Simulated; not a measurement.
# The first electron to leave Nb

Nb stands in [Kr] 4d4 5s1. From which sub-shell is an electron easiest to take? Each removal is a run of its own. The parent's configuration is the lowest that an earlier search found at this level.

Program: a radial shooting solver on a logarithmic mesh, Libxc functionals. Level of theory: scalar-relativistic Kohn-Sham, LDA (Slater exchange, Perdew-Wang correlation), spin-polarised, spherical densities, finite nucleus; open shells are filled with parallel spins first. These are calculated values, not measurements, unless marked.

4 further runs of the same task are left out: 4 set aside as unsound or not needed.

**What was measured.**

From NIST: ionisation energy of Nb 6.75885 eV.

The results are compared with them further down.

### Step 1. The atom as given

| Item | Value |
| --- | --- |
| element | niobium (Z = 41) |
| charge | 0 |
| electrons | 41 |
| configuration | [Kr] 4d4 5s1 |
| nuclear rms radius | 4.324 fm |

Outer shells as boxes (Hund's rule):

Nb
```
[Kr] core
4d [↑ ][↑ ][↑ ][↑ ][  ]
5s [↑ ]
```

In the logs a row gives level, spin channel, occupation and eigenvalue; Etot, Ekin, Encl (electron-nucleus), Eh (Hartree) and Exc are energies, all in hartree; err is the last residual, it the number of iterations.

### Step 2. The parent, Nb

Settings of this run:

```text
Z 41
configuration [Kr] 4d4 5s1
relativity scalar-relativistic
functional lda,pw
spin polarised
nucleus finite rms 4.324 fm
c 137.035999084
```

The program printed:

```text
1s      1   1.0000        -690.17795976
2s      1   1.0000         -96.55046959
2p      1   3.0000         -86.27781868
3s      1   1.0000         -16.07379458
3p      1   3.0000         -12.71667066
3d      1   5.0000          -7.21020475
4s      1   1.0000          -2.16072083
4p      1   3.0000          -1.28794755
4d      1   4.0000          -0.14003983
5s      1   1.0000          -0.17156336
1s      2   1.0000        -690.17749864
2s      2   1.0000         -96.53888339
2p      2   3.0000         -86.26881454
3s      2   1.0000         -16.06504848
3p      2   3.0000         -12.70717741
3d      2   5.0000          -7.19752635
4s      2   1.0000          -2.09411013
4p      2   3.0000          -1.21329827
4d      2   0.0000          -0.05362953
5s      2   0.0000          -0.10220370
Etot -3815.5975906368394
Ekin 3927.3843481822923
Encl -9197.215734575255
Eh 1568.9082378939497
Exc -114.67444213782656
err 4.151952322534861e-09
it 14
```

The top filled level is 4d up, -3.811 eV.

Radial moments (bohr):

```tsv
level	occupation	energy (eV)	<r>	outermost maximum (interpolated)	90 % within	nodes
4s up	1	-58.796	1.161	1.03	1.70	3
4s down	1	-56.984	1.154	1.03	1.69	3
4p up	3	-35.047	1.307	1.12	1.95	2
4p down	3	-33.016	1.297	1.12	1.93	2
5s up	1	-4.668	3.583	3.01	5.34	4
4d up	4	-3.811	2.185	1.52	3.64	1
5s down	0	-2.781	3.999	3.17	6.14	4
4d down	0	-1.459	2.358	1.49	4.11	1
```

Radial density 4πr²ρ:

```tsv
r (bohr)	4πr²ρ (e/bohr)
0.00141	1.416
0.00221	3.119
0.00343	6.534
0.00536	13.11
0.00833	23.82
0.0130	38.20
0.0202	49.81
0.0317	50.05
0.0492	43.70
0.0770	52.95
0.120	63.18
0.187	43.43
0.290	44.14
0.455	39.59
0.706	13.38
1.10	10.29
1.72	5.198
2.68	1.555
4.17	0.4762
6.52	0.05203
```

### Step 3. Remove 4d: [Kr] 4d3 5s1

Settings, as their differences from step 2:

```diff
@@ -1,3 +1,3 @@
 Z 41
-configuration [Kr] 4d4 5s1
+configuration [Kr] 4d3 5s1
 relativity scalar-relativistic
```

The program printed:

```text
1s      1   1.0000        -690.53962389
2s      1   1.0000         -96.91601857
2p      1   3.0000         -86.64311602
3s      1   1.0000         -16.43797753
3p      1   3.0000         -13.08082669
3d      1   5.0000          -7.57459552
4s      1   1.0000          -2.51505584
4p      1   3.0000          -1.63693536
4d      1   3.0000          -0.45388822
5s      1   1.0000          -0.41840948
1s      2   1.0000        -690.53883480
2s      2   1.0000         -96.90532836
2p      2   3.0000         -86.63474659
3s      2   1.0000         -16.42969657
3p      2   3.0000         -13.07185112
3d      2   5.0000          -7.56274289
4s      2   1.0000          -2.45485480
4p      2   3.0000          -1.56988555
4d      2   0.0000          -0.37426063
5s      2   0.0000          -0.34913740
Etot -3815.307223661716
Ekin 3927.1218635201503
Encl -9182.502472630891
Eh 1554.4231302376734
Exc -114.3497447886483
err 4.784118145154391e-10
it 15
```

E − E(parent) = 7.901 eV.

### Step 4. Remove 5s: [Kr] 4d4

Settings, as their differences from step 3:

```diff
@@ -1,3 +1,3 @@
 Z 41
-configuration [Kr] 4d3 5s1
+configuration [Kr] 4d4
 relativity scalar-relativistic
```

The program printed:

```text
1s      1   1.0000        -690.42325184
2s      1   1.0000         -96.79235759
2p      1   3.0000         -86.51989379
3s      1   1.0000         -16.31645193
3p      1   3.0000         -12.95932266
3d      1   5.0000          -7.45265819
4s      1   1.0000          -2.40669772
4p      1   3.0000          -1.53485286
4d      1   4.0000          -0.37768457
1s      2   1.0000        -690.42351075
2s      2   1.0000         -96.78031439
2p      2   3.0000         -86.51063541
3s      2   1.0000         -16.30779905
3p      2   3.0000         -12.94989518
3d      2   5.0000          -7.43980009
4s      2   1.0000          -2.33760579
4p      2   3.0000          -1.45809057
4d      2   0.0000          -0.29426326
Etot -3815.3255683970037
Ekin 3927.105287833422
Encl -9186.967736853912
Eh 1559.0502152941126
Exc -114.51333467062626
err 4.139131195419986e-09
it 14
```

E − E(parent) = 7.402 eV.

### Step 5. Remove 4p: [Ar] 3d10 4s2 4p5 4d4 5s1

Settings, as their differences from step 4:

```diff
@@ -1,3 +1,3 @@
 Z 41
-configuration [Kr] 4d4
+configuration [Ar] 3d10 4s2 4p5 4d4 5s1
 relativity scalar-relativistic
```

The program printed:

```text
1s      1   1.0000        -690.67671653
2s      1   1.0000         -97.02500040
2p      1   3.0000         -86.75559153
3s      1   1.0000         -16.54401153
3p      1   3.0000         -13.18731690
3d      1   5.0000          -7.68022497
4s      1   1.0000          -2.60241746
4p      1   3.0000          -1.71557678
4d      1   4.0000          -0.50197312
5s      1   1.0000          -0.42984381
1s      2   1.0000        -690.66953351
2s      2   1.0000         -97.00514417
2p      2   3.0000         -86.73754515
3s      2   1.0000         -16.52447932
3p      2   3.0000         -13.16597914
3d      2   5.0000          -7.65416966
4s      2   1.0000          -2.47914202
4p      2   2.0000          -1.58640020
4d      2   0.0000          -0.37555782
5s      2   0.0000          -0.34639572
Etot -3814.2067654454577
Ekin 3926.0080416142987
Encl -9176.835769720972
Eh 1550.9409009649266
Exc -114.31993830371121
err 1.4769921956298613e-09
it 15
```

E − E(parent) = 37.846 eV.

### Step 6. Remove 4s: [Ar] 3d10 4s1 4p6 4d4 5s1

Settings of this run:

```text
Z 41
configuration [Ar] 3d10 4s1 4p6 4d4 5s1
relativity scalar-relativistic
functional lda,pw
spin polarised
nucleus finite rms 4.324 fm
c 137.035999084
```

The program printed:

```text
1s      1   1.0000        -690.71609828
2s      1   1.0000         -97.06488523
2p      1   3.0000         -86.79344003
3s      1   1.0000         -16.58563037
3p      1   3.0000         -13.22848271
3d      1   5.0000          -7.72124219
4s      1   1.0000          -2.62270555
4p      1   3.0000          -1.73154005
4d      1   4.0000          -0.50809365
5s      1   1.0000          -0.42968361
1s      2   1.0000        -690.70620085
2s      2   1.0000         -97.04263857
2p      2   3.0000         -86.77464127
3s      2   1.0000         -16.56295510
3p      2   3.0000         -13.20414698
3d      2   5.0000          -7.69198168
4s      2   0.0000          -2.49368451
4p      2   3.0000          -1.59948486
4d      2   0.0000          -0.38414038
5s      2   0.0000          -0.34906325
Etot -3813.3132992197875
Ekin 3925.0071317915153
Encl -9173.748707223942
Eh 1549.7024025335038
Exc -114.27412632086495
err 1.5537091156002706e-09
it 15
```

E − E(parent) = 62.159 eV.

### Step 7. Ion rearranged (move 4d to 5p after a removal): [Kr] 4d3 5p1

Settings of this run:

```text
Z 41
configuration [Kr] 4d3 5p1
relativity scalar-relativistic
functional lda,pw
spin polarised
nucleus finite rms 4.324 fm
c 137.035999084
```

The program printed:

```text
1s      1   1.0000        -690.58295026
2s      1   1.0000         -96.95883708
2p      1   3.0000         -86.68591343
3s      1   1.0000         -16.48121533
3p      1   3.0000         -13.12405021
3d      1   5.0000          -7.61777512
4s      1   1.0000          -2.55815975
4p      1   3.0000          -1.67937662
4d      1   3.0000          -0.49023162
5p      1   1.0000          -0.28470122
1s      2   1.0000        -690.58255362
2s      2   1.0000         -96.94817367
2p      2   3.0000         -86.67746607
3s      2   1.0000         -16.47314061
3p      2   3.0000         -13.11524343
3d      2   5.0000          -7.60601941
4s      2   1.0000          -2.49776918
4p      2   3.0000          -1.61270713
4d      2   0.0000          -0.41328438
5p      2   0.0000          -0.23128109
Etot -3815.149724947252
Ekin 3926.9529607560894
Encl -9180.528357006908
Eh 1552.7241607817134
Exc -114.29848947814611
err 9.77672634700008e-10
it 15
```

E − E(parent) = 12.187 eV.

### Step 8. Summary of results

```tsv
case	final configuration	Δ-SCF (eV)	−ε of the level emptied (eV)
remove 5s	[Kr] 4d4	7.402	4.668
remove 4d	[Kr] 4d3 5s1	7.901	3.811
ion rearranged (move 4d to 5p after a removal)	[Kr] 4d3 5p1	12.187	-
remove 4p	[Ar] 3d10 4s2 4p5 4d4 5s1	37.846	33.016
remove 4s	[Ar] 3d10 4s1 4p6 4d4 5s1	62.159	56.984
```

**Reading.** Removal from 5s costs least (7.402 eV), ahead of 4d (7.901 eV). The highest eigenvalue of the parent belongs to 4d up, so the eigenvalues alone would have pointed elsewhere. NIST lists 6.759 eV (measured), between the same two configurations. Open shells are spherical and high-spin; term and fine-structure splittings are not resolved.

Timing: 6 timed runs behind this took 0.22 to 5.1 s of wall time each (median 0.24 s), on one thread (processor not recorded).
